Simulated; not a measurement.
# Ir3Se8: a trial structure relaxed, part 2 of 2

Aim: relax Ir3Se8 from this start, structure listed in a database for this formula (R-3, No. 148), and see where it ends.

DFT PBE, scalar-relativistic, plane waves, PAW. Earlier steps stand in the parts before.

**3. The relaxation**

The input, input.yaml:

```yaml
crystal:
  lattice:
    - [4.2686599608, 2.4645119775, 3.4618818998]
    - [-4.2686599608, 2.4645119775, 3.4618818998]
    - [0.0, -4.9290239549, 3.4618818998]
  atoms:
    - { symbol: Ir, position: [0.5, 0.0, 0.5] }
    - { symbol: Ir, position: [0.0, 0.5, 0.5] }
    - { symbol: Ir, position: [0.5, 0.5, 0.0] }
    - { symbol: Se, position: [0.38419769, 0.11611564, 0.87972052] }
    - { symbol: Se, position: [0.11611564, 0.87972052, 0.38419769] }
    - { symbol: Se, position: [0.87972052, 0.38419769, 0.11611564] }
    - { symbol: Se, position: [0.37385186, 0.37385186, 0.37385186] }
    - { symbol: Se, position: [0.62614814, 0.62614814, 0.62614814] }
    - { symbol: Se, position: [0.12027948, 0.61580231, 0.88388436] }
    - { symbol: Se, position: [0.88388436, 0.12027948, 0.61580231] }
    - { symbol: Se, position: [0.61580231, 0.88388436, 0.12027948] }
basis:
  ecutwfc: 420
kpoints:
  mp_grid: { grid: [6, 6, 6] }
hamiltonian:
  xc: pbe
scf:
  occupations: { method: gaussian, width: 0.1 }
output:
  forces: true
  stress: true
  eigenvalues: true
relax:
  adjacent_minimum: "off"
  f_tol: 0.01
  max_steps: 80
  cell: { stress_tol: 0.05 }
```

Run with:

```sh
$ dft run input.yaml --threads 4 --pin off --max-ram 10240MiB --backend cpu --events-out ev --progress --plain --runs-dir out
```

Log:

```text
Warning: RAYON_NUM_THREADS=4 ignored (pool sized by the plan → 4); use --threads N
Engine: dft, x86_64-unknown-linux-gnu
Pseudopotentials: kind: paw
Pseudopotential: Ir, paw, valence charge 17, recommended cutoff 420 eV (normal), Ir.paw
Pseudopotential: Se, paw, valence charge 16, recommended cutoff 420 eV (normal), Se.paw
Functional definition: PBE
  parameter kappa = 0.804
  parameter beta = 0.06672455060314922
  exchange = pbe_x(kappa = kappa, mu = beta*pi^2/3)
  correlation = pbe_c(beta = beta)
Crystal: 11 atoms, lattice volume = 218.517 Å³
Basis set: ecut = 420 eV, 4289 PW (Γ), exchange–correlation on 90×90×90 points (8 copies of the dense FFT grid, shifted against one another)
Bands: 108, of which v1, the nominal top of the filled ones, is band 90 counted from 1 (89 counted from 0)
Symmetry: 6 space group operations
Space group: R-3 (ITA 148), of the structure as read, at distance tolerance 6.0e-5 Å
k-points: 40 of 216
Non-local potential: Ir, projectors of the file, l = 0: 3, l = 1: 2, l = 2: 2, l = 3: 1
Non-local potential: Se, projectors of the file, l = 0: 2, l = 1: 2, l = 2: 3, l = 3: 1
PAW form: soft (Blöchl's): semilocal exchange-correlation on the pseudo side does not see the compensation charge
PAW one-centre angular grid: Ir, 590 points (default); XC on 64 Gauss nodes
PAW one-centre angular grid: Se, 590 points (default); XC on 64 Gauss nodes
Initial density: superposition of atomic densities (neutral atoms: chi_scale 0, normalization atom), corrected by the library's trained network
Initial wavefunctions: pseudopotential atomic-orbital guess
Functional: x = pbe(κ = 0.804, μ = 0.2195149727645171), c = pbe(β = 0.06672455060314922)
SCF iter   1: F=—  HF=-79561.679628 eV  |F-HF|=—  |Δ(HF+E_count)|=         —  Δρ=6.32e-3  dr2=2.95e-2  ethr=1.77e-3  ⟨swp⟩=5.2  Hψ=14536  notcnv=0  defer=51
preconditioner: auto → LDOS  [metal: Δε(μ)=0.010 eV  Ē_g=9.941 eV  σ=0.100 eV  W_gap=0.06  n_scr=80 (ndim 8)  ℏωp=21.8 eV  f_vac=0.018  D(μ)=3.77/eV (n_scr^D=18)  β→1.0]
SCF iter   2: F=—  HF=-79561.680963 eV  |F-HF|=—  |Δ(HF+E_count)|=   1.33e-3  Δρ=1.68e-3  dr2=9.06e-3  ethr=1.65e-5  ⟨swp⟩=2.0  Hψ=8637  notcnv=0  defer=109
SCF iter   3: F=—  HF=-79561.678910 eV  |F-HF|=—  |Δ(HF+E_count)|=   2.05e-3  Δρ=6.32e-4  dr2=1.90e-3  ethr=5.06e-6  ⟨swp⟩=2.0  Hψ=5332  notcnv=0  defer=109
SCF iter   4: F=—  HF=-79561.678470 eV  |F-HF|=—  |Δ(HF+E_count)|=   4.41e-4  Δρ=1.42e-4  dr2=6.41e-5  ethr=1.06e-6  ⟨swp⟩=2.0  Hψ=5144  notcnv=0  defer=109
SCF iter   5: F=—  HF=-79561.678357 eV  |F-HF|=—  |Δ(HF+E_count)|=   1.12e-4  Δρ=2.59e-5  dr2=2.08e-6  ethr=3.58e-8  ⟨swp⟩=2.0  Hψ=5149  notcnv=0  defer=109
SCF iter   6: F=-79561.678357 eV  HF=-79561.678357 eV  |F-HF|=3.80e-8  |Δ(HF+E_count)|=   2.14e-7  Δρ=5.77e-6  dr2=8.30e-8  ethr=5.59e-11  ⟨swp⟩=8.1  Hψ=21661  notcnv=0
SCF 1 converged in 6 iterations: F = -79561.678357 eV  dr2 = 8.30e-8
relax step   1: F+E_penalty+E_count = -79561.67835740 eV  Δ(F+E_penalty+E_count) = +0.000e0 eV  max|allowed force component| = 2.044e-1 eV/Å  Δτ_max = 0.0000 Å  P = +2.092 GPa  Ω = 218.517 Å³  (6 SCF iters, dr2 threshold 1.00e-7 eV, accepted)
Crystal: 11 atoms, lattice volume = 223.917 Å³
Basis set: ecut = 420 eV, 4385 PW (Γ), exchange–correlation on 90×90×90 points (8 copies of the dense FFT grid, shifted against one another)
Initial density: handed on by an earlier stage of this run
Initial wavefunctions: those handed on with the density
iter 1 solved again at ethr=6.32e-6 eV; its pass at ethr=3.10e-3 eV (dr2=1.13e-2 eV) is discarded
SCF iter   1: F=—  HF=-79561.700041 eV  |F-HF|=—  |Δ(HF+E_count)|=         —  Δρ=1.62e-3  dr2=9.67e-3  ethr=6.32e-6  ⟨swp⟩=2.0  Hψ=17413  notcnv=0
preconditioner: auto → LDOS  [metal: Δε(μ)=0.019 eV  Ē_g=9.758 eV  σ=0.100 eV  W_gap=0.11  n_scr=80 (ndim 8)  ℏωp=21.5 eV  f_vac=0.019  D(μ)=3.80/eV (n_scr^D=18)  β→1.0]
SCF iter   2: F=—  HF=-79561.699549 eV  |F-HF|=—  |Δ(HF+E_count)|=   4.92e-4  Δρ=1.06e-3  dr2=3.85e-3  ethr=5.40e-6  ⟨swp⟩=2.0  Hψ=5742  notcnv=0
SCF iter   3: F=—  HF=-79561.698703 eV  |F-HF|=—  |Δ(HF+E_count)|=   8.47e-4  Δρ=2.81e-4  dr2=3.27e-4  ethr=2.15e-6  ⟨swp⟩=2.3  Hψ=6312  notcnv=0
SCF iter   4: F=—  HF=-79561.698563 eV  |F-HF|=—  |Δ(HF+E_count)|=   1.39e-4  Δρ=4.92e-5  dr2=8.28e-6  ethr=1.83e-7  ⟨swp⟩=2.0  Hψ=6611  notcnv=0
SCF iter   5: F=-79561.698563 eV  HF=-79561.698563 eV  |F-HF|=1.74e-7  |Δ(HF+E_count)|=   2.54e-7  Δρ=1.34e-5  dr2=4.92e-7  ethr=6.15e-10  ⟨swp⟩=6.1  Hψ=18633  notcnv=0
SCF 2 converged in 5 iterations: F = -79561.698563 eV  dr2 = 4.92e-7
relax step   2: F+E_penalty+E_count = -79561.69856332 eV  Δ(F+E_penalty+E_count) = -2.021e-2 eV  max|allowed force component| = 9.670e-2 eV/Å  Δτ_max = 0.0094 Å  P = -1.126 GPa  Ω = 223.917 Å³  energy of the carried Pulay correction = -8.866e-4 eV  (5 SCF iters, dr2 threshold 1.10e-6 eV, accepted)
Crystal: 11 atoms, lattice volume = 221.688 Å³
Basis set: ecut = 420 eV, 4367 PW (Γ), exchange–correlation on 90×90×90 points (8 copies of the dense FFT grid, shifted against one another)
iter 1 solved again at ethr=1.25e-6 eV; its pass at ethr=3.10e-3 eV (dr2=2.24e-3 eV) is discarded
SCF iter   1: F=—  HF=-79561.708364 eV  |F-HF|=—  |Δ(HF+E_count)|=         —  Δρ=6.77e-4  dr2=1.93e-3  ethr=1.25e-6  ⟨swp⟩=2.0  Hψ=17120  notcnv=0
preconditioner: auto → LDOS  [metal: Δε(μ)=0.021 eV  Ē_g=9.823 eV  σ=0.100 eV  W_gap=0.12  n_scr=80 (ndim 8)  ℏωp=21.6 eV  f_vac=0.018  D(μ)=3.80/eV (n_scr^D=18)  β→1.0]
SCF iter   2: F=—  HF=-79561.708170 eV  |F-HF|=—  |Δ(HF+E_count)|=   1.94e-4  Δρ=3.86e-4  dr2=5.52e-4  ethr=1.08e-6  ⟨swp⟩=2.0  Hψ=5478  notcnv=0
SCF iter   3: F=—  HF=-79561.707979 eV  |F-HF|=—  |Δ(HF+E_count)|=   1.91e-4  Δρ=1.56e-4  dr2=1.05e-4  ethr=3.08e-7  ⟨swp⟩=2.0  Hψ=5665  notcnv=0
SCF iter   4: F=—  HF=-79561.707962 eV  |F-HF|=—  |Δ(HF+E_count)|=   1.71e-5  Δρ=4.12e-5  dr2=8.25e-6  ethr=5.87e-8  ⟨swp⟩=2.0  Hψ=4636  notcnv=0
SCF iter   5: F=-79561.707960 eV  HF=-79561.707960 eV  |F-HF|=2.73e-7  |Δ(HF+E_count)|=   1.61e-6  Δρ=9.16e-6  dr2=2.93e-7  ethr=6.15e-10  ⟨swp⟩=3.2  Hψ=16196  notcnv=0
SCF 3 converged in 5 iterations: F = -79561.707960 eV  dr2 = 2.93e-7
relax step   3: F+E_penalty+E_count = -79561.70795967 eV  Δ(F+E_penalty+E_count) = -9.396e-3 eV  max|allowed force component| = 3.551e-2 eV/Å  Δτ_max = 0.0037 Å  P = -0.049 GPa  Ω = 221.688 Å³  energy of the carried Pulay correction = -5.232e-4 eV  (5 SCF iters, dr2 threshold 1.10e-6 eV, accepted)
[... 11 lines left out ...]
relax step   4: F+E_penalty+E_count = -79561.70795586 eV  Δ(F+E_penalty+E_count) = +3.814e-6 eV  max|allowed force component| = 2.598e-2 eV/Å  Δτ_max = 0.0059 Å  P = +0.036 GPa  Ω = 221.879 Å³  energy of the carried Pulay correction = -5.545e-4 eV  (6 SCF iters, dr2 threshold 7.88e-8 eV, accepted)
[... 10 lines left out ...]
relax step   5: F+E_penalty+E_count = -79561.70839639 eV  Δ(F+E_penalty+E_count) = -4.405e-4 eV  max|allowed force component| = 4.953e-3 eV/Å  Δτ_max = 0.0038 Å  P = +0.022 GPa  Ω = 221.660 Å³  energy of the carried Pulay correction = -5.187e-4 eV  (5 SCF iters, dr2 threshold 4.22e-8 eV, accepted)
Initial wavefunctions: pseudopotential atomic-orbital guess (no wavefunctions were taken with the density)
iter 1 solved again at ethr=1.02e-7 eV; its pass at ethr=3.10e-3 eV (dr2=1.83e-4 eV) is discarded
SCF iter   1: F=—  HF=-79561.705065 eV  |F-HF|=—  |Δ(HF+E_count)|=         —  Δρ=4.11e-4  dr2=8.10e-6  ethr=1.02e-7  ⟨swp⟩=3.0  Hψ=24878  notcnv=0
SCF iter   2: F=—  HF=-79561.708883 eV  |F-HF|=—  |Δ(HF+E_count)|=   3.82e-3  Δρ=7.30e-6  dr2=3.15e-7  ethr=4.53e-9  ⟨swp⟩=2.0  Hψ=5857  notcnv=0
SCF iter   3: F=—  HF=-79561.708883 eV  |F-HF|=—  |Δ(HF+E_count)|=   8.05e-9  Δρ=4.70e-6  dr2=1.04e-7  ethr=1.76e-10  ⟨swp⟩=2.0  Hψ=7640  notcnv=0
SCF iter   4: F=—  HF=-79561.708883 eV  |F-HF|=—  |Δ(HF+E_count)|=   2.53e-8  Δρ=1.16e-6  dr2=2.82e-9  ethr=5.82e-11  ⟨swp⟩=2.9  Hψ=7645  notcnv=0
SCF iter   5: F=—  HF=-79561.708883 eV  |F-HF|=—  |Δ(HF+E_count)|=  2.62e-10  Δρ=3.36e-7  dr2=2.82e-10  ethr=1.58e-12  ⟨swp⟩=2.4  Hψ=7212  notcnv=0
SCF iter   6: F=-79561.708883 eV  HF=-79561.708883 eV  |F-HF|=0.00e0  |Δ(HF+E_count)|=  5.82e-11  Δρ=6.77e-8  dr2=1.17e-11  ethr=1.00e-12  ⟨swp⟩=4.3  Hψ=15563  notcnv=0
SCF 6 converged in 6 iterations: F = -79561.708883 eV  dr2 = 1.17e-11
relax step   6: F+E_penalty+E_count = -79561.70888319 eV  Δ(F+E_penalty+E_count) = -4.868e-4 eV  max|allowed force component| = 4.967e-3 eV/Å  Δτ_max = 0.0000 Å  P = +0.020 GPa  Ω = 221.660 Å³  stress off target by 2.57e-2 GPa  SCF on the basis re-selected at this cell (its energy is not comparable with the rows above)  (6 SCF iters)
basis re-selected at this cell: Δ(F+E_penalty+E_count) = -4.868e-4 eV, ΔP = -0.002 GPa vs the last step (what re-selecting the basis moved, of the pressure what is left beyond the Pulay correction that the steps carried, after the strain that the cell walked since its last selection, with what the two solves' SCF thresholds leave and, on support functions, any second-order correction that the steps lacked; it is no measure of the basis error at this ecutwfc). This SCF's stress stands 2.57e-2 GPa from its target on what of the cell is left free (relax.cell.stress_tol is 5.00e-2 GPa) and its largest allowed force component is 4.97e-3 eV/Å (relax.f_tol is 1.00e-2 eV/Å): within both
SCF converged after 6 iterations
Free energy (F): -79561.708883 eV
Harris-Foulkes:  -79561.708883 eV  (|F-HF|=0.00e0)
Internal energy: -79561.689979 eV  (E = F + TS)
E sigma→0 (E₀):  -79561.699431 eV
Entropy (-TS):   -0.018904 eV (-1.719 meV/atom)
Fermi energy:    13.295412 eV
--- Per-component energies (eV) ---
  E_band       = -3455.861545
  E_kinetic    = 2814.178534
  E_local      = -22976.204026  (includes V_loc(G=0)·N_el)
  E_nonlocal   = -4534.195216
  E_hartree    = 10942.690965
  E_xc         = -1635.415567
  E_vxc        = -1683.275352  (∫ρ·V_xc dr)
  E_paw        = -42970.375277  (= ΣΔE_a)
  E_vpaw       = 1038.256944  (= ΣTr[D̂ρ^β])
  E_aug_tail   = -0.004411  (compensation charges beyond the density's cutoff)
  E_ewald      = -21202.364981
  E_smearing   = -0.018904  (= −TS)
  E_closure    = 0.000000  (closes the sum)
  Σ components = -79561.708883   (vs F -79561.708883, Δ=0.00e0)
--- Forces (eV/Å), atoms counted from 1 ---
  atom   1  Ir     0.00000000     0.00000000     0.00000000
  atom   2  Ir     0.00000000     0.00000000    -0.00000000
  atom   3  Ir     0.00000000    -0.00000000     0.00000000
  atom   4  Se    -0.00490458     0.00143952    -0.00376838
  atom   5  Se     0.00369895     0.00352773    -0.00376838
  atom   6  Se     0.00120563    -0.00496725    -0.00376838
  atom   7  Se    -0.00000000     0.00000000     0.00025646
  atom   8  Se     0.00000000    -0.00000000    -0.00025646
  atom   9  Se    -0.00120563     0.00496725     0.00376838
  atom  10  Se    -0.00369895    -0.00352773     0.00376838
  atom  11  Se     0.00490458    -0.00143952     0.00376838
  max |Σ_I F_I| component: 1.73e-18 eV/Å
--- Stress (GPa, compression-positive) ---
        0.025669      -0.000000      -0.000000
        0.000000       0.025669      -0.000000
       -0.000000      -0.000000       0.007839
  P = ⅓ Tr σ = 0.0197 GPa (0.197 kbar)
--- Band table (eV; the first three rows and the last of 40) ---
  k-point 0: bands = ["-79.4173", "-79.4173", "-79.4173", "-36.4367", "-36.4367", "-36.4273", "-36.3822", "-36.3808", "-36.3808", "-36.2272", "-36.2272", "-36.2255", "-36.1584", "-36.1259", "-36.1259", "-36.1224", "-36.1224", "-36.1038", "-36.0825", "-36.0825", "-36.0465", "-36.0465", "-35.6741", "-35.6741", "-35.6736", "-35.6381", "-35.6381", "-35.6378", "-35.6281", "-35.6281", "-35.6279", "-35.6228", "-35.6228", "-35.6222", "-35.5719", "-35.5711", "-35.5711", "-35.5611", "-35.5611", "-35.5609", "-35.4886", "-35.4878", "-35.4878", "-35.4780", "-35.4780", "-35.4778", "-35.4763", "-35.4763", "-35.4761", "-35.4714", "-35.4714", "-35.4710", "-3.0959", "-1.6548", "-1.5168", "-1.5168", "-0.4141", "0.2850", "0.2850", "0.9990", "6.0963", "6.2521", "6.2521", "7.1172", "7.1172", "7.5659", "7.5659", "7.6171", "7.6722", "7.6722", "7.8365", "8.4754", "8.6747", "8.6747", "9.1803", "9.1803", "9.7598", "10.3113", "10.3113", "10.3483", "10.5271", "10.5271", "10.5542", "10.5542", "10.7603", "10.9093", "11.1189", "12.1522", "12.1522", "12.6134", "13.2249", "14.2761", "14.7451", "14.7451", "15.2828", "15.2828", "15.6381", "16.3367", "16.3367", "17.4290", "19.0662", "19.2606", "19.2606", "19.9132", "19.9132", "20.3280", "20.3280", "20.7237"]
  k-point 1: bands = ["-79.4173", "-79.4173", "-79.4173", "-36.4367", "-36.4362", "-36.4279", "-36.3821", "-36.3809", "-36.3808", "-36.2274", "-36.2274", "-36.2257", "-36.1568", "-36.1269", "-36.1259", "-36.1224", "-36.1215", "-36.1072", "-36.0821", "-36.0784", "-36.0482", "-36.0467", "-35.6740", "-35.6733", "-35.6730", "-35.6388", "-35.6385", "-35.6380", "-35.6281", "-35.6277", "-35.6276", "-35.6233", "-35.6231", "-35.6224", "-35.5720", "-35.5714", "-35.5712", "-35.5611", "-35.5610", "-35.5608", "-35.4882", "-35.4874", "-35.4871", "-35.4788", "-35.4785", "-35.4780", "-35.4764", "-35.4759", "-35.4757", "-35.4716", "-35.4715", "-35.4712", "-3.0146", "-1.7044", "-1.5684", "-1.4770", "-0.4182", "0.2564", "0.3063", "0.8973", "6.1239", "6.2494", "6.4686", "6.8118", "6.9480", "7.2730", "7.4890", "7.5791", "7.7878", "7.8814", "8.2089", "8.4577", "8.5809", "8.8491", "9.1313", "9.3402", "9.7569", "10.0156", "10.2732", "10.3448", "10.4613", "10.5307", "10.6035", "10.7885", "10.9249", "11.1755", "11.2953", "12.0889", "12.1063", "12.8583", "13.2538", "14.1238", "14.5264", "14.6717", "15.1449", "15.2718", "15.6634", "15.8823", "16.2728", "17.6103", "19.0084", "19.1746", "19.2924", "19.3914", "19.8947", "20.2213", "20.3877", "20.7412"]
  k-point 2: bands = ["-79.4173", "-79.4173", "-79.4173", "-36.4367", "-36.4350", "-36.4294", "-36.3819", "-36.3811", "-36.3808", "-36.2279", "-36.2276", "-36.2260", "-36.1533", "-36.1286", "-36.1260", "-36.1223", "-36.1201", "-36.1128", "-36.0814", "-36.0705", "-36.0528", "-36.0472", "-35.6739", "-35.6717", "-35.6713", "-35.6400", "-35.6395", "-35.6380", "-35.6281", "-35.6269", "-35.6267", "-35.6245", "-35.6243", "-35.6224", "-35.5724", "-35.5719", "-35.5714", "-35.5610", "-35.5608", "-35.5605", "-35.4881", "-35.4856", "-35.4852", "-35.4805", "-35.4800", "-35.4780", "-35.4768", "-35.4754", "-35.4747", "-35.4722", "-35.4719", "-35.4714", "-2.7885", "-1.9829", "-1.5550", "-1.3912", "-0.4231", "0.2071", "0.3578", "0.6795", "5.9966", "6.2973", "6.4743", "6.6972", "6.7928", "7.3990", "7.5071", "7.5894", "7.8111", "8.0577", "8.2285", "8.5191", "8.6841", "8.9998", "9.0995", "9.3196", "9.6640", "9.8415", "10.2064", "10.3896", "10.5619", "10.6142", "10.7966", "11.0022", "11.1268", "11.3679", "11.4567", "12.0515", "12.2664", "13.3112", "13.3990", "13.9914", "14.2681", "14.5591", "14.8083", "15.0854", "15.2739", "15.5432", "16.1525", "17.7982", "18.2687", "18.4332", "18.7484", "19.6379", "19.8608", "20.0405", "20.3682", "21.1218"]
  k-point 39: bands = ["-79.4173", "-79.4173", "-79.4173", "-36.4364", "-36.4364", "-36.4292", "-36.3821", "-36.3821", "-36.3798", "-36.2289", "-36.2275", "-36.2275", "-36.1303", "-36.1303", "-36.1302", "-36.1287", "-36.1181", "-36.1181", "-36.0818", "-36.0818", "-36.0464", "-36.0464", "-35.6675", "-35.6666", "-35.6666", "-35.6424", "-35.6424", "-35.6415", "-35.6293", "-35.6293", "-35.6291", "-35.6245", "-35.6233", "-35.6233", "-35.5736", "-35.5736", "-35.5725", "-35.5601", "-35.5601", "-35.5600", "-35.4871", "-35.4869", "-35.4869", "-35.4786", "-35.4773", "-35.4773", "-35.4752", "-35.4742", "-35.4742", "-35.4741", "-35.4741", "-35.4729", "-1.8591", "-1.5974", "-1.5974", "-1.5560", "-0.9920", "-0.2010", "-0.2010", "0.1192", "5.9414", "5.9414", "5.9931", "6.9035", "7.2675", "7.2675", "7.8623", "8.0427", "8.1883", "8.1883", "8.7549", "8.7549", "9.7632", "9.8022", "9.8022", "9.9926", "9.9926", "10.0573", "10.2889", "10.2889", "10.5054", "10.5054", "10.6645", "10.6661", "10.9480", "10.9480", "11.1179", "11.1179", "11.6887", "12.6608", "13.3647", "14.3990", "14.3990", "14.6408", "14.7523", "14.7523", "15.4958", "15.4958", "15.5067", "18.0440", "18.4294", "18.4294", "18.8602", "18.9962", "18.9962", "19.4273", "20.7466", "20.9629"]
--- Relaxed structure (5 steps of the walk, 5 accepted, 1 SCFs on fresh bases) ---
  F+E_penalty+E_count = -79561.70888319 eV   max|allowed force component| = 4.967e-3 eV/Å   (the final SCF, on the basis selected at the relaxed cell)
  cell:  # Å, volume = 221.6602 Å³
    - [4.2956488116988645, 2.4800939977951306, 3.4676839734997844]
    - [-4.2956488116988645, 2.4800939977951306, 3.4676839734997844]
    - [1.630743035278122e-19, -4.960187995540178, 3.467683973535604]
  atoms:
    - { symbol: Ir, position: [0.5, 0.0, 0.5] }
    - { symbol: Ir, position: [0.0, 0.5, 0.5] }
    - { symbol: Ir, position: [0.5, 0.5, 0.0] }
    - { symbol: Se, position: [0.3822933117557205, 0.11637996542736623, 0.8786263863546859] }
    - { symbol: Se, position: [0.11637996542736617, 0.8786263863546859, 0.38229331175572034] }
    - { symbol: Se, position: [0.8786263863546859, 0.38229331175572034, 0.11637996542736595] }
    - { symbol: Se, position: [0.37413520954410195, 0.37413520954410195, 0.3741352095441019] }
    - { symbol: Se, position: [0.6258647904558982, 0.6258647904558982, 0.625864790455898] }
    - { symbol: Se, position: [0.12137361364531424, 0.6177066882442797, 0.8836200345726339] }
    - { symbol: Se, position: [0.8836200345726339, 0.12137361364531418, 0.6177066882442794] }
    - { symbol: Se, position: [0.6177066882442797, 0.883620034572634, 0.12137361364531413] }
```

It took 43 s on 4 threads of Intel Xeon 6975P-C (Granite Rapids), shared host; peak memory 1.3 GiB.

The steps of the relaxation:

| step | energy from step 1 (eV/cell) | largest force component (eV/Å) | pressure (GPa) | volume (Å³) |
| --- | --- | --- | --- | --- |
| 1 | 0.0000 | 0.2044 | 2.09 | 218.52 |
| 2 | -0.0202 | 0.0967 | -1.13 | 223.92 |
| 3 | -0.0296 | 0.0355 | -0.05 | 221.69 |
| 4 | -0.0296 | 0.0260 | 0.04 | 221.88 |
| 5 | -0.0300 | 0.0050 | 0.02 | 221.66 |
| 6 | -0.0305 | 0.0050 | 0.02 | 221.66 |

Step 1 is the start. Step 6 repeats the geometry before it on a plane-wave basis chosen anew for that cell, so its energy need not be comparable with the rows above.

Lengths and angles in the start's conventional setting:

|  | before | after | change |
| --- | --- | --- | --- |
| a (Å) | 8.537 | 8.591 | +0.6 % |
| b (Å) | 8.537 | 8.591 | +0.6 % |
| c (Å) | 10.386 | 10.403 | +0.2 % |
| volume (Å³/atom) | 19.87 | 20.15 | +1.4 % |
| shortest distance (Å) | 2.454 | 2.491 | +1.5 % |
| space group (0.01 Å) | R-3 | R-3 | same |

The run keeps the 6 symmetry operations of the start, so it could not have lowered the symmetry.

**4. Results**

What follows sums up all 2 parts. Changes of volume or cell count from the first structure of part 1.

Formation energies count from the elements, computed with the same settings in runs not shown here.

| quantity | value |
| --- | --- |
| cell (conventional) | a = 8.591 Å, b = 8.591 Å, c = 10.403 Å, α = 90.00°, β = 90.00°, γ = 120.00° |
| space group | R-3 (No. 148) |
| volume | 20.15 Å³/atom |
| gap on the mesh | none (metal) |
| formation energy from the elements | -0.284 eV/atom |

**Reading.** The space group stayed R-3, and from the first guess the volume went from 19.87 to 20.15 Å³/atom. With -0.28 eV/atom it lies under the elements, which doesn't yet make it stable against other compounds of them. The runs treat Ir without spin-orbit coupling. A spin-polarised run here lost its starting moments, which speaks against magnetism, though one start doesn't rule it out.
